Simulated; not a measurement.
**CH6ClGaSi: Born-Oppenheimer dynamics**

What does CH6ClGaSi do in its first 30 fs with a Nosé-Hoover thermostat, with the temperature set to 700 K?

The runs use an electronic-structure code, Gaussian basis; revPBE/6-31G*.

1 further run of the same task is left out (it didn't finish).

### Step 1. The geometry

The geometry comes from an earlier relaxation with PBE0-D4 in a triple-zeta def2 set; it is a stationary point, not always the lowest conformer.

SMILES `[SiH3][CH2][GaH][Cl]`, 10 atoms, charge 0, spin multiplicity 1.

Atoms are counted from 1 here; the program's logs count them from 0.

Bond lengths: Si1–C2 1.872 Å, Si1–H5 1.486 Å, Si1–H6 1.487 Å, Si1–H7 1.489 Å, C2–Ga3 1.951 Å, C2–H8 1.094 Å, C2–H9 1.094 Å, Ga3–Cl4 2.156 Å, Ga3–H10 1.557 Å. Angles: C2–Si1–H5 110.3°, C2–Si1–H6 111.4°, C2–Si1–H7 110.0°, H5–Si1–H6 108.8°, H5–Si1–H7 108.1°, H6–Si1–H7 108.2°, Si1–C2–Ga3 113.3°, Si1–C2–H8 109.0°, Si1–C2–H9 108.6°, Ga3–C2–H8 109.1°, Ga3–C2–H9 108.0°, H8–C2–H9 108.8°, C2–Ga3–Cl4 114.9°, C2–Ga3–H10 130.0°, Cl4–Ga3–H10 115.2°.

### Step 2. The run

in.yaml reads:

```yaml
crystal:
  periodic: [false, false, false]
  atoms:
    - {symbol: Si, position_ang: [-0.963083, 1.055697, 0.349975]}
    - {symbol: C, position_ang: [0.332087, -0.247927, 0.706320]}
    - {symbol: Ga, position_ang: [1.137666, -0.996525, -0.905500]}
    - {symbol: Cl, position_ang: [0.019541, -2.598399, -1.818147]}
    - {symbol: H, position_ang: [-2.077828, 0.470926, -0.440126]}
    - {symbol: H, position_ang: [-1.515071, 1.629702, 1.606263]}
    - {symbol: H, position_ang: [-0.363994, 2.164352, -0.443774]}
    - {symbol: H, position_ang: [1.117705, 0.190777, 1.328488]}
    - {symbol: H, position_ang: [-0.138818, -1.065966, 1.259146]}
    - {symbol: H, position_ang: [2.451795, -0.602636, -1.642636]}
basis:
  gaussian: {orbitals: "6-31G*"}
hamiltonian: {xc: {name: revPBE}}
md: {timestep: 1 fs, n_steps: 30, ensemble: nvt_nose_hoover, temperature: 700, initial_velocities: maxwell_boltzmann, seed: 457}
```

Run with:

```
> dft run in.yaml --threads 2 --pin off --events-out ev --progress --plain --max-ram 4352MiB
```

Output, shortened:

```text
Functional definition: revPBE
  name "revPBE"
  cite "Zhang & Yang, Phys. Rev. Lett. 80, 890 (1998) doi:10.1103/PhysRevLett.80.890"
  cite "Perdew, Burke & Ernzerhof, Phys. Rev. Lett. 77, 3865 (1996) doi:10.1103/PhysRevLett.77.3865"
[...]
1260 factors; their error is unknown
[...]
mean field -73897.94279622 eV, -2715.6993079364 hartree, gradient 2.1e-5 eV, S^2 0.000000; 0 other end points of the search recorded, 0 dependent functions left out
[...]
reference -73897.94285824 eV, -2715.6993102158 hartree; 37, 37 occupied and 63, 63 virtual orbitals, 1260 factors
md step     0: t =     0.00 fs  T =   700.0 K  F+E_penalty+E_count = -73897.94279622 eV  E_kin = 0.723856 eV  conserved = -73897.21894023 eV  (27 SCF iters)
[...]
md step     7: t =     7.00 fs  T =   283.7 K  F+E_penalty+E_count = -73897.50253029 eV  E_kin = 0.293343 eV  conserved = -73897.20956214 eV  (29 SCF iters)
[...]
md step    14: t =    14.00 fs  T =   384.2 K  F+E_penalty+E_count = -73897.60736008 eV  E_kin = 0.397272 eV  conserved = -73897.21280056 eV  (30 SCF iters)
[...]
md step    21: t =    21.00 fs  T =   309.9 K  F+E_penalty+E_count = -73897.52299262 eV  E_kin = 0.320498 eV  conserved = -73897.20918597 eV  (29 SCF iters)
[...]
md step    28: t =    28.00 fs  T =   243.2 K  F+E_penalty+E_count = -73897.44292967 eV  E_kin = 0.251496 eV  conserved = -73897.20490296 eV  (29 SCF iters)
[...]
md step    29: t =    29.00 fs  T =   263.7 K  F+E_penalty+E_count = -73897.46614285 eV  E_kin = 0.272682 eV  conserved = -73897.20759841 eV  (30 SCF iters)
[...]
md step    30: t =    30.00 fs  T =   356.1 K  F+E_penalty+E_count = -73897.56700534 eV  E_kin = 0.368270 eV  conserved = -73897.21373248 eV  (29 SCF iters)
Total energy: -73897.56706749 eV, -2715.6855001603 hartree
Atom 0 at    -1.018311     1.042367     0.298619 Å, force     0.912925    -2.619718     0.115653 eV/Å
Atom 1 at     0.363706    -0.343801     0.773787 Å, force    -0.163679     1.294785    -1.353035 eV/Å
Atom 2 at     1.208301    -0.986038    -0.914954 Å, force    -0.693245     0.223064     0.275749 eV/Å
Atom 3 at    -0.076669    -2.563320    -1.768608 Å, force     0.099269    -0.146923    -0.095875 eV/Å
Atom 4 at    -1.938203     0.487356    -0.723169 Å, force    -0.169314    -0.027281    -0.306607 eV/Å
Atom 5 at    -1.789030     1.160589     1.516052 Å, force    -0.571605     0.582107     0.872702 eV/Å
Atom 6 at    -0.354112     2.197150    -0.213185 Å, force     0.507975     1.382925    -0.334153 eV/Å
Atom 7 at     1.134640     0.180190     1.402983 Å, force    -0.700091    -0.839709     0.162937 eV/Å
Atom 8 at    -0.230902    -1.211357     1.106201 Å, force     0.456071     0.141660     0.759007 eV/Å
Atom 9 at     2.311174    -0.472064    -1.882853 Å, force     0.321694     0.009090    -0.096378 eV/Å
Dipole moment:     0.245110     0.459618     0.398081 e Å
```

Wall time 38 s (2 threads of INTEL XEON PLATINUM 8581C at 2.30GHz, shared host).

### Step 3. The trajectory

Every 2 steps, with energies from the start:

```csv
time (fs),T (K),potential (meV),conserved (meV),Si1–H7 (Å)
0.0,700,0.0,0.00,1.489
2.0,565,145.3,5.50,1.588
4.0,320,403.0,10.03,1.648
6.0,237,489.8,11.10,1.642
8.0,362,356.2,6.11,1.573
10.0,434,278.6,1.97,1.470
12.0,320,405.8,10.75,1.394
14.0,384,335.4,6.14,1.410
16.0,460,254.7,2.57,1.500
18.0,340,385.8,8.42,1.595
20.0,275,456.0,10.27,1.642
22.0,384,342.7,8.41,1.621
24.0,544,172.7,2.36,1.541
26.0,460,263.4,2.94,1.438
28.0,243,499.9,14.04,1.385
30.0,356,375.8,5.21,1.427
```

Positions (Å) and forces (eV/Å) at 30.0 fs:

```xyz
10

Si   -1.018    1.042    0.299    0.913   -2.620    0.116
C     0.364   -0.344    0.774   -0.164    1.295   -1.353
Ga    1.208   -0.986   -0.915   -0.693    0.223    0.276
Cl   -0.077   -2.563   -1.769    0.099   -0.147   -0.096
H    -1.938    0.487   -0.723   -0.169   -0.027   -0.307
H    -1.789    1.161    1.516   -0.572    0.582    0.873
H    -0.354    2.197   -0.213    0.508    1.383   -0.334
H     1.135    0.180    1.403   -0.700   -0.840    0.163
H    -0.231   -1.211    1.106    0.456    0.142    0.759
H     2.311   -0.472   -1.883    0.322    0.009   -0.096
```

### Step 4. Summary of results

| quantity | value |
| --- | --- |
| length | 30 steps of 1.0 fs |
| temperature, first and last frame | 700, 356 K |
| temperature, second half | mean 383 K, from 243 to 546 K |
| swing of the potential | 500 meV |
| largest change of the conserved energy | 14.04 meV |
| range of Si1–H7 | 1.385 to 1.653 Å |

**Reading.** From 700 K at the start the temperature swings between 237 and 700 K: with 10 atoms it has no steady value yet; starting near a minimum, about half of the kinetic energy flows into the potential. The conserved energy moves by 14.04 meV, 2.8 % of the potential's swing, so the step is short enough for this stretch. Si1–H7 swings most, by 0.27 Å; no bond breaks. A run of 30 fs gives no averages.

Hardware used: 2 threads of Intel Xeon Platinum 8581C. The machine was shared with other jobs. The program was a development build.
